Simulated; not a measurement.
# CrH3Ru: one candidate of a structure search

Where does this trial cell of CrH3Ru go when cell and atoms are let free?

Computed with an electronic-structure code (DFT PBE, scalar-relativistic, plane waves, PAW, unless a step's input says otherwise).

## (1) The system as given

Symmetry: Pm-3m, No. 221, cubic system. Conventional cell: a = 3.411 Å, b = 3.411 Å, c = 3.411 Å, α = 90.00°, β = 90.00°, γ = 90.00°. Around Cr (site symmetry m-3m) lie 6 H at 1.71 Å. Around H (site symmetry 4/mmm) lie 2 Cr at 1.71 Å and 4 Ru at 2.41 Å. Ru (site symmetry m-3m) is surrounded by 12 H at 2.41 Å.

Coordinates:

```
Cr H Ru
1.0
     3.41082    0.00000    0.00000
     0.00000    3.41082    0.00000
     0.00000    0.00000    3.41082
Cr H Ru
1 3 1
Direct
  0.50000 0.50000 0.50000
  0.00000 0.50000 0.50000
  0.50000 0.00000 0.50000
  0.50000 0.50000 0.00000
  0.00000 0.00000 0.00000
```

The cell is invented: species swapped into a database cell of KNbO3 (Pm-3m, No. 221), with Ru on the K sites, Cr on the Nb sites and H on the O sites. Lengths come from tabulated atomic sizes and are only a guess.

## (2) The guess as it stands, on a coarse mesh

The input, input.yaml:

```yaml
crystal:
  lattice:
    - [3.41082458, 0.0, 0.0]
    - [0.0, 3.41082458, 0.0]
    - [0.0, 0.0, 3.41082458]
  atoms:
    - { symbol: Cr, position: [0.5, 0.5, 0.5], spin: 3.0 }
    - { symbol: H, position: [0.0, 0.5, 0.5] }
    - { symbol: H, position: [0.5, 0.0, 0.5] }
    - { symbol: H, position: [0.5, 0.5, 0.0] }
    - { symbol: Ru, position: [0.0, 0.0, 0.0] }
basis:
  ecutwfc: 420
kpoints:
  mp_grid: { grid: [6, 6, 6] }
hamiltonian:
  xc: pbe
scf:
  occupations: { method: gaussian, width: 0.1 }
  lower_state_search: "off"
output:
  forces: true
  stress: true
  eigenvalues: true
  populations: true
magnetization:
  spin_polarized: true
```

The run is started by

```bash
dft run input.yaml --threads 1 --pin off --max-ram 2048MiB --backend cpu --events-out ev --progress --plain --runs-dir out
```

Standard output, cut to the lines that bear on the results:

```text
Warning: RAYON_NUM_THREADS=1 ignored (pool sized by the plan → 1); use --threads N
[...]
Pseudopotentials: kind: paw
Pseudopotential: Cr, paw, valence charge 14, recommended cutoff 420 eV (normal), Cr.paw
Pseudopotential: H, paw, valence charge 1, recommended cutoff 420 eV (normal), H.paw
Pseudopotential: Ru, paw, valence charge 16, recommended cutoff 420 eV (normal), Ru.paw
Functional definition: PBE
[...]
Crystal: 5 atoms, lattice volume = 39.681 Å³
Basis set: ecut = 420 eV, 751 PW (Γ), exchange–correlation on 48×48×48 points (8 copies of the dense FFT grid, shifted against one another)
Bands: 23, of which v1, the nominal top of the filled ones, is band 17 counted from 1 (16 counted from 0)
Symmetry: 48 space group operations
Space group: Pm-3m (ITA 221), of the structure as read, at distance tolerance 3.4e-5 Å
Magnetic group: BNS 221.92 (UNI 1594), of the structure as read, at distance tolerance 3.4e-5 Å
k-points: 20 of 216
[...]
Starting moments: Σ|m| = 3 μB on 1 of 5 sites
[...]
SCF iter   1: F=—  HF=-9305.175728 eV  |F-HF|=—  |Δ(HF+E_count)|=         —  Δρ=9.65e-2 (↑9.09e-2 ↓9.65e-2)  dr2=2.21e1  dr2_m=2.21e-1  M=2.108 μB ∫|m|=2.434 μB  β_m=0.30  ethr=3.10e-3  ⟨swp⟩=4.5  Hψ=3404  notcnv=0
[...]
spin=Collinear: Kerker preconditioning applied to the charge; magnetization (m = ρ↑ − ρ↓) channel mixes plain (no charge-response kernel on spin).
[...]
SCF converged after 18 iterations
Magnetization: 3.2760 μB (18.1380 up, 14.8620 down)
Absolute magnetization: 3.4147 μB (∫|ρ↑−ρ↓|, with the PAW one-centre terms)
Spin contamination: 0.0983 ħ² per cell (⟨S²⟩ above its minimum at these occupations)
Per-site moments (μB) at R_I (Å): [(1.6332241365619873, 0.703482569625), (0.00027531841716044067, 0.703482569625), (0.00027531841716071296, 0.703482569625), (0.00027531841716036423, 0.703482569625), (0.8661608172539826, 0.9948745908567501)]
Free energy (F): -9301.653956 eV
[...]
E sigma→0 (E₀):  -9301.646200 eV
Entropy (-TS):   -0.015513 eV (-3.103 meV/atom)
Fermi energy:    13.914106 eV
[...]
--- Forces (eV/Å), atoms counted from 1 ---
  atom   1  Cr     0.00000000    -0.00000000    -0.00000000
  atom   2  H      0.00000000     0.00000000     0.00000000
  atom   3  H      0.00000000    -0.00000000    -0.00000000
  atom   4  H      0.00000000    -0.00000000    -0.00000000
  atom   5  Ru    -0.00000000     0.00000000     0.00000000
[...]
--- Stress (GPa, compression-positive) ---
      -12.212809       0.000000       0.000000
        0.000000     -12.212809       0.000000
        0.000000       0.000000     -12.212809
  P = ⅓ Tr σ = -12.2128 GPa (-122.128 kbar)
--- Band table (eV; the first three rows and the last of 40) ---
[... band rows left out ...]
[...]
--- Löwdin populations: 5 sites ---
  site symbol       q [e]    m [muB]
     0     Cr     13.6855     2.4056
     1      H      1.1481    -0.0372
     2      H      1.1481    -0.0372
     3      H      1.1481    -0.0372
     4     Ru     15.7327     0.9924
  spilling = 0.004163 (of n_electrons = 33.000000)
```

Run time: 4.8 s. Hardware: 1 thread of Arm Neoverse V1, shared host; peak memory 0.3 GiB.

By site:

```csv
atom,moment in the atom's sphere (μB),Löwdin electrons
Cr1,1.63,13.69
H2,0.00,1.15
H3,0.00,1.15
H4,0.00,1.15
Ru5,0.87,15.73
```

The probe gives pressure -12.2 GPa, largest force 0.00 eV/Å, gap on this mesh none (metal). A cheap, loose relaxation comes first.

## (3) Rough relaxation on the coarse mesh

input.yaml, as its differences from that of step 2:

```diff
@@ -27 +27,6 @@
   spin_polarized: true
+relax:
+  adjacent_minimum: "off"
+  f_tol: 0.04
+  max_steps: 70
+  cell: { stress_tol: 0.4 }
```

The run is started by

```bash
dft run input.yaml --threads 1 --pin off --max-ram 2048MiB --backend cpu --events-out ev --progress --plain --runs-dir out
```

Standard output:

```text
Warning: RAYON_NUM_THREADS=1 ignored (pool sized by the plan → 1); use --threads N
Engine: dft, aarch64-unknown-linux-gnu
Pseudopotentials: kind: paw
Pseudopotential: Cr, paw, valence charge 14, recommended cutoff 420 eV (normal), Cr.paw
Pseudopotential: H, paw, valence charge 1, recommended cutoff 420 eV (normal), H.paw
Pseudopotential: Ru, paw, valence charge 16, recommended cutoff 420 eV (normal), Ru.paw
Functional definition: PBE
  parameter kappa = 0.804
  parameter beta = 0.06672455060314922
  exchange = pbe_x(kappa = kappa, mu = beta*pi^2/3)
  correlation = pbe_c(beta = beta)
Crystal: 5 atoms, lattice volume = 39.681 Å³
Basis set: ecut = 420 eV, 751 PW (Γ), exchange–correlation on 48×48×48 points (8 copies of the dense FFT grid, shifted against one another)
Bands: 23, of which v1, the nominal top of the filled ones, is band 17 counted from 1 (16 counted from 0)
Symmetry: 48 space group operations
Space group: Pm-3m (ITA 221), of the structure as read, at distance tolerance 3.4e-5 Å
Magnetic group: BNS 221.92 (UNI 1594), of the structure as read, at distance tolerance 3.4e-5 Å
k-points: 20 of 216
Non-local potential: Cr, projectors of the file, l = 0: 3, l = 1: 2, l = 2: 3, l = 3: 1
Non-local potential: H, projectors of the file, l = 0: 2, l = 1: 1
Non-local potential: Ru, projectors of the file, l = 0: 3, l = 1: 2, l = 2: 2, l = 3: 1
PAW form: soft (Blöchl's): semilocal exchange-correlation on the pseudo side does not see the compensation charge
PAW one-centre angular grid: Cr, 590 points (default); XC on 64 Gauss nodes
PAW one-centre angular grid: H, 110 points (default); XC on 64 Gauss nodes
PAW one-centre angular grid: Ru, 590 points (default); XC on 64 Gauss nodes
Initial density: superposition of atomic densities (chi_scale 0.1, normalization cell, long waves kept (reshape's long-wave potential 0.00 eV rms))
Starting moments: Σ|m| = 3 μB on 1 of 5 sites
Initial wavefunctions: pseudopotential atomic-orbital guess
Functional: x = pbe(κ = 0.804, μ = 0.2195149727645171), c = pbe(β = 0.06672455060314922)
SCF iter   1: F=—  HF=-9305.175728 eV  |F-HF|=—  |Δ(HF+E_count)|=         —  Δρ=9.65e-2 (↑9.09e-2 ↓9.65e-2)  dr2=2.21e1  dr2_m=2.21e-1  M=2.108 μB ∫|m|=2.434 μB  β_m=0.30  ethr=3.10e-3  ⟨swp⟩=4.5  Hψ=3404  notcnv=0
preconditioner: auto → Kerker (q_TF=auto, 2.646 Å⁻¹)  [metal: Δε(μ)=0.052 eV  Ē_g=6.971 eV  σ=0.100 eV  W_gap=0.28  n_scr=18 (ndim 8)  ℏωp=24.3 eV  f_vac=0.000  D(μ)=4.89/eV (n_scr^D=80)]
spin=Collinear: Kerker preconditioning applied to the charge; magnetization (m = ρ↑ − ρ↓) channel mixes plain (no charge-response kernel on spin).
SCF iter   2: F=—  HF=-9302.705342 eV  |F-HF|=—  |Δ(HF+E_count)|=    2.47e0  Δρ=1.05e-1 (↑1.05e-1 ↓4.25e-2)  dr2=8.16e0  dr2_m=5.47e-1  M=2.007 μB ∫|m|=2.269 μB  β_m=0.30  ethr=3.10e-3  ⟨swp⟩=2.0  Hψ=1973  notcnv=0  defer=46
SCF iter   3: F=—  HF=-9302.098929 eV  |F-HF|=—  |Δ(HF+E_count)|=   6.06e-1  Δρ=5.31e-2 (↑3.95e-2 ↓5.31e-2)  dr2=5.92e0  dr2_m=3.49e-2  M=2.576 μB ∫|m|=2.840 μB  β_m=0.30  ethr=3.10e-3  ⟨swp⟩=2.1  Hψ=1956  notcnv=0  defer=50
SCF iter   4: F=—  HF=-9301.524201 eV  |F-HF|=—  |Δ(HF+E_count)|=   5.75e-1  Δρ=2.44e-2 (↑2.44e-2 ↓1.57e-2)  dr2=2.49e-1  dr2_m=8.86e-2  M=2.726 μB ∫|m|=2.949 μB  β_m=0.30  ethr=3.10e-3  ⟨swp⟩=2.1  Hψ=1467  notcnv=0  defer=49
SCF iter   5: F=—  HF=-9301.535359 eV  |F-HF|=—  |Δ(HF+E_count)|=   1.12e-2  Δρ=2.03e-2 (↑1.40e-2 ↓2.03e-2)  dr2=1.13e-1  dr2_m=9.24e-2  M=2.974 μB ∫|m|=3.160 μB  β_m=0.30  ethr=7.54e-4  ⟨swp⟩=2.5  Hψ=1988  notcnv=0  defer=47
SCF iter   6: F=—  HF=-9301.563322 eV  |F-HF|=—  |Δ(HF+E_count)|=   2.80e-2  Δρ=1.66e-2 (↑1.48e-2 ↓1.66e-2)  dr2=8.32e-3  dr2_m=8.83e-2  M=3.042 μB ∫|m|=3.221 μB  β_m=0.30  ethr=3.44e-4  ⟨swp⟩=1.5  Hψ=946  notcnv=0  defer=47
SCF iter   7: F=—  HF=-9301.589978 eV  |F-HF|=—  |Δ(HF+E_count)|=   2.67e-2  Δρ=1.39e-2 (↑1.39e-2 ↓1.32e-2)  dr2=3.17e-4  dr2_m=6.67e-2  M=3.068 μB ∫|m|=3.246 μB  β_m=0.30  ethr=2.52e-5  ⟨swp⟩=2.9  Hψ=1612  notcnv=0  defer=47
Mixer restart at iter 7: flushing history
spin-set hold released at iteration 7 (the charge has settled, or the pull on large starting moments outlasts its swing): the magnetisation degrees of freedom join the quasi-Newton model from the next iteration; the mixer history was flushed
SCF iter   8: F=—  HF=-9301.608928 eV  |F-HF|=—  |Δ(HF+E_count)|=   1.90e-2  Δρ=1.20e-2 (↑1.20e-2 ↓1.07e-2)  dr2=1.23e-3  dr2_m=4.67e-2  M=3.077 μB ∫|m|=3.257 μB  β_m=0.45  ethr=9.59e-7  ⟨swp⟩=2.0  Hψ=1577  notcnv=0  defer=47
SCF iter   9: F=—  HF=-9301.650819 eV  |F-HF|=—  |Δ(HF+E_count)|=   4.19e-2  Δρ=8.93e-3 (↑6.17e-3 ↓8.93e-3)  dr2=8.18e-2  dr2_m=8.55e-3  M=3.195 μB ∫|m|=3.365 μB  β_m=0.44  ethr=9.59e-7  ⟨swp⟩=3.1  Hψ=2348  notcnv=0  defer=47
SCF iter  10: F=—  HF=-9301.652557 eV  |F-HF|=—  |Δ(HF+E_count)|=   1.74e-3  Δρ=3.15e-3 (↑2.97e-3 ↓3.15e-3)  dr2=7.08e-3  dr2_m=1.78e-3  M=3.252 μB ∫|m|=3.411 μB  β_m=0.55  ethr=9.59e-7  ⟨swp⟩=2.9  Hψ=1972  notcnv=0  defer=45
SCF iter  11: F=—  HF=-9301.653326 eV  |F-HF|=—  |Δ(HF+E_count)|=   7.69e-4  Δρ=1.97e-3 (↑1.97e-3 ↓1.67e-3)  dr2=1.41e-3  dr2_m=7.81e-4  M=3.265 μB ∫|m|=3.418 μB  β_m=0.78  ethr=9.59e-7  ⟨swp⟩=2.0  Hψ=1439  notcnv=0  defer=45
SCF iter  12: F=—  HF=-9301.654200 eV  |F-HF|=—  |Δ(HF+E_count)|=   8.74e-4  Δρ=1.22e-3 (↑1.22e-3 ↓4.27e-4)  dr2=8.82e-4  dr2_m=1.27e-4  M=3.275 μB ∫|m|=3.417 μB  β_m=0.80  ethr=9.59e-7  ⟨swp⟩=2.0  Hψ=1437  notcnv=0  defer=45
SCF iter  13: F=—  HF=-9301.654177 eV  |F-HF|=—  |Δ(HF+E_count)|=   2.29e-5  Δρ=6.95e-4 (↑6.95e-4 ↓3.47e-4)  dr2=3.60e-4  dr2_m=4.44e-5  M=3.277 μB ∫|m|=3.419 μB  β_m=0.90  ethr=9.59e-7  ⟨swp⟩=1.4  Hψ=978  notcnv=0  defer=45
SCF iter  14: F=—  HF=-9301.654163 eV  |F-HF|=—  |Δ(HF+E_count)|=   1.41e-5  Δρ=1.86e-4 (↑1.86e-4 ↓9.38e-5)  dr2=1.65e-5  dr2_m=4.57e-6  M=3.277 μB ∫|m|=3.419 μB  β_m=0.95  ethr=9.59e-7  ⟨swp⟩=1.1  Hψ=889  notcnv=0  defer=45
SCF iter  15: F=—  HF=-9301.653956 eV  |F-HF|=—  |Δ(HF+E_count)|=   2.07e-4  Δρ=3.32e-5 (↑2.78e-5 ↓3.32e-5)  dr2=2.29e-7  dr2_m=2.14e-7  M=3.277 μB ∫|m|=3.418 μB  β_m=0.97  ethr=4.99e-8  ⟨swp⟩=1.8  Hψ=1194  notcnv=0  defer=45
SCF iter  16: F=—  HF=-9301.653956 eV  |F-HF|=—  |Δ(HF+E_count)|=   1.26e-7  Δρ=1.62e-5 (↑1.62e-5 ↓7.97e-6)  dr2=1.50e-7  dr2_m=2.98e-8  M=3.276 μB ∫|m|=3.418 μB  β_m=0.99  ethr=3.03e-10  ⟨swp⟩=7.7  Hψ=3629  notcnv=0
SCF iter  17: F=—  HF=-9301.653956 eV  |F-HF|=—  |Δ(HF+E_count)|=   9.26e-9  Δρ=1.10e-5 (↑1.10e-5 ↓6.18e-6)  dr2=1.61e-7  dr2_m=4.53e-9  M=3.276 μB ∫|m|=3.418 μB  β_m=0.86  ethr=3.03e-10  ⟨swp⟩=3.1  Hψ=2383  notcnv=0
SCF iter  18: F=-9301.653956 eV  HF=-9301.653956 eV  |F-HF|=6.55e-11  |Δ(HF+E_count)|=   1.02e-8  Δρ=7.22e-7 (↑5.47e-7 ↓7.22e-7)  dr2=2.87e-10  dr2_m=3.85e-11  M=3.276 μB ∫|m|=3.418 μB  ethr=3.03e-10  ⟨swp⟩=2.1  Hψ=2620  notcnv=0
SCF 1 converged in 18 iterations: F = -9301.653956 eV  dr2 = 2.87e-10
relax step   1: F+E_penalty+E_count = -9301.65395627 eV  Δ(F+E_penalty+E_count) = +0.000e0 eV  max|allowed force component| = 3.954e-29 eV/Å  Δτ_max = 0.0000 Å  P = -12.213 GPa  Ω = 39.681 Å³  (18 SCF iters, dr2 threshold 1.00e-7 eV, accepted)
[... 22 lines left out ...]
relax step   2: F+E_penalty+E_count = -9301.79597821 eV  Δ(F+E_penalty+E_count) = -1.420e-1 eV  max|allowed force component| = 8.273e-29 eV/Å  Δτ_max = 0.0000 Å  P = +4.097 GPa  Ω = 35.327 Å³  energy of the carried Pulay correction = +5.897e-3 eV  (12 SCF iters, dr2 threshold 5.00e-7 eV, accepted)
[... 13 lines left out ...]
relax step   3: F+E_penalty+E_count = -9301.80477781 eV  Δ(F+E_penalty+E_count) = -8.800e-3 eV  max|allowed force component| = 1.038e-29 eV/Å  Δτ_max = 0.0000 Å  P = -0.717 GPa  Ω = 36.328 Å³  energy of the carried Pulay correction = +4.481e-3 eV  (8 SCF iters, dr2 threshold 5.00e-7 eV, accepted)
[... 12 lines left out ...]
relax step   4: F+E_penalty+E_count = -9301.80534694 eV  Δ(F+E_penalty+E_count) = -5.691e-4 eV  max|allowed force component| = 3.195e-30 eV/Å  Δτ_max = 0.0000 Å  P = -0.026 GPa  Ω = 36.176 Å³  energy of the carried Pulay correction = +4.695e-3 eV  (6 SCF iters, dr2 threshold 5.00e-7 eV, accepted)
[... 11 lines left out ...]
relax step   5: F+E_penalty+E_count = -9301.80133279 eV  Δ(F+E_penalty+E_count) = +4.014e-3 eV  max|allowed force component| = 4.756e-30 eV/Å  Δτ_max = 0.0000 Å  P = -0.083 GPa  Ω = 36.176 Å³  stress off target by 8.34e-2 GPa  SCF on the basis re-selected at this cell (its energy is not comparable with the rows above)  (6 SCF iters)
basis re-selected at this cell: Δ(F+E_penalty+E_count) = +4.014e-3 eV, ΔP = -0.058 GPa vs the last step (what re-selecting the basis moved, of the pressure what is left beyond the Pulay correction that the steps carried, after the strain that the cell walked since its last selection, with what the two solves' SCF thresholds leave and, on support functions, any second-order correction that the steps lacked; it is no measure of the basis error at this ecutwfc). This SCF's stress stands 8.34e-2 GPa from its target on what of the cell is left free (relax.cell.stress_tol is 4.00e-1 GPa) and its largest allowed force component is 4.76e-30 eV/Å (relax.f_tol is 4.00e-2 eV/Å): within both
SCF converged after 6 iterations
Magnetization: 3.0810 μB (18.0405 up, 14.9595 down)
Absolute magnetization: 3.1837 μB (∫|ρ↑−ρ↓|, with the PAW one-centre terms)
Spin contamination: 0.0692 ħ² per cell (⟨S²⟩ above its minimum at these occupations)
Per-site moments (μB) at R_I (Å): [(1.4612828766543873, 0.6821276461378956), (0.004380923376315671, 0.6821276461378956), (0.0043809233763159846, 0.6821276461378956), (0.004380923376315646, 0.6821276461378956), (0.8319333207498273, 0.9646741684378474)]
Free energy (F): -9301.801333 eV
Harris-Foulkes:  -9301.801333 eV  (|F-HF|=9.09e-11)
Internal energy: -9301.787608 eV  (E = F + TS)
E sigma→0 (E₀):  -9301.794470 eV
Entropy (-TS):   -0.013725 eV (-2.745 meV/atom)
Fermi energy:    15.738721 eV
--- Per-component energies (eV) ---
  E_band       = -339.121623
  E_kinetic    = 901.644773
  E_local      = -3004.880227  (includes V_loc(G=0)·N_el)
  E_nonlocal   = 433.131293
  E_hartree    = 1125.820421
  E_xc         = -356.607738
  E_vxc        = -451.528662  (∫ρ·V_xc dr)
  E_paw        = -4661.503268  (= ΣΔE_a)
  E_vpaw       = -469.126793  (= ΣTr[D̂ρ^β])
  E_aug_tail   = -0.002905  (compensation charges beyond the density's cutoff)
  E_ewald      = -3739.389957
  E_smearing   = -0.013725  (= −TS)
  E_closure    = -0.000000  (closes the sum)
  Σ components = -9301.801333   (vs F -9301.801333, Δ=0.00e0)
--- Forces (eV/Å), atoms counted from 1 ---
  atom   1  Cr     0.00000000    -0.00000000    -0.00000000
  atom   2  H     -0.00000000    -0.00000000     0.00000000
  atom   3  H      0.00000000     0.00000000    -0.00000000
  atom   4  H     -0.00000000    -0.00000000    -0.00000000
  atom   5  Ru     0.00000000    -0.00000000     0.00000000
  max |Σ_I F_I| component: 7.77e-30 eV/Å
--- Stress (GPa, compression-positive) ---
       -0.083417       0.000000      -0.000000
        0.000000      -0.083417      -0.000000
       -0.000000      -0.000000      -0.083417
  P = ⅓ Tr σ = -0.0834 GPa (-0.834 kbar)
--- Band table (eV; the first three rows and the last of 40) ---
  k-point 0 ↑: bands = ["-57.0538", "-56.6671", "-28.0695", "-28.0695", "-28.0695", "-27.0449", "-27.0449", "-27.0449", "4.7286", "8.5689", "8.5689", "13.7780", "13.7780", "13.7780", "14.2092", "14.2092", "16.3244", "16.3244", "16.3244", "21.1215", "21.1215", "21.1215", "23.0108"]
  k-point 1 ↑: bands = ["-57.0519", "-56.6673", "-28.0807", "-28.0658", "-28.0658", "-27.0649", "-27.0469", "-27.0469", "5.1316", "8.7096", "8.7791", "13.7305", "13.7305", "13.8387", "13.9309", "14.4399", "15.7116", "15.7116", "16.1363", "18.8028", "22.2506", "22.2506", "22.8063"]
  k-point 2 ↑: bands = ["-57.0480", "-56.6679", "-28.1029", "-28.0584", "-28.0584", "-27.1047", "-27.0509", "-27.0509", "6.1965", "8.7478", "9.3098", "12.9909", "13.6833", "13.6833", "14.3576", "14.7865", "14.7865", "14.9923", "15.6392", "16.5690", "22.1113", "22.4824", "24.6846"]
  k-point 19 ↓: bands = ["-56.3407", "-54.5448", "-26.3746", "-26.3746", "-26.3746", "-26.0366", "-26.0366", "-26.0366", "9.7147", "9.7147", "9.7147", "14.2821", "14.2821", "14.2821", "16.5375", "16.5375", "16.9821", "16.9821", "18.1928", "18.1928", "18.1928", "21.0111", "22.7737"]
--- Relaxed structure (4 steps of the walk, 4 accepted, 1 SCFs on fresh bases) ---
  F+E_penalty+E_count = -9301.80133279 eV   max|allowed force component| = 4.756e-30 eV/Å   (the final SCF, on the basis selected at the relaxed cell)
  cell:  # Å, volume = 36.1755 Å³
    - [3.307285557032221, 1.0111132208032987e-33, 1.1555579666323415e-33]
    - [7.543225615516673e-34, 3.307285557032221, 1.2839532962581572e-34]
    - [8.987673073807101e-34, 1.2839532962581572e-34, 3.307285557032221]
  atoms:
    - { symbol: Cr, position: [0.5, 0.5, 0.5] }
    - { symbol: H, position: [-2.7056256047473644e-36, 0.5, 0.5] }
    - { symbol: H, position: [0.5, 3.117351240205094e-36, 0.5] }
    - { symbol: H, position: [0.5, 0.5, 1.764538437861956e-36] }
    - { symbol: Ru, position: [-2.705625604557988e-36, -1.2763494700456526e-35, -3.529076875725485e-36] }
--- Löwdin populations: 5 sites ---
  site symbol       q [e]    m [muB]
     0     Cr     13.7269     2.2100
     1      H      1.1317    -0.0299
     2      H      1.1317    -0.0299
     3      H      1.1317    -0.0299
     4     Ru     15.7400     0.9687
  spilling = 0.004178 (of n_electrons = 33.000000)
```

Wall time 16 s (1 thread of Arm Neoverse V1, shared host); peak memory 0.33 GiB.

The steps of the relaxation:

```
step  energy from step 1 (eV/cell)  largest force component (eV/Å)  pressure (GPa)  volume (Å³)
   1                        0.0000                          0.0000          -12.21        39.68
   2                       -0.1420                          0.0000            4.10        35.33
   3                       -0.1508                          0.0000           -0.72        36.33
   4                       -0.1514                          0.0000           -0.03        36.18
   5                       -0.1474                          0.0000           -0.08        36.18
```

Step 1 is the start. Step 5 repeats the geometry before it on a plane-wave basis chosen anew for that cell, so its energy need not be comparable with the rows above.

|  | before | after | change |
| --- | --- | --- | --- |
| a (Å) | 3.411 | 3.307 | -3.0 % |
| b (Å) | 3.411 | 3.307 | -3.0 % |
| c (Å) | 3.411 | 3.307 | -3.0 % |
| volume (Å³/atom) | 7.94 | 7.24 | -8.8 % |
| shortest distance (Å) | 1.705 | 1.654 | -3.0 % |
| space group (0.01 Å) | Pm-3m | Pm-3m | same |

The run keeps the 48 symmetry operations of the start, so it could not have lowered the symmetry.

By site:

```csv
atom,moment in the atom's sphere (μB),Löwdin electrons
Cr1,1.46,13.73
H2,0.00,1.13
H3,0.00,1.13
H4,0.00,1.13
Ru5,0.83,15.74
```

(Continued in part 2 of 2.)
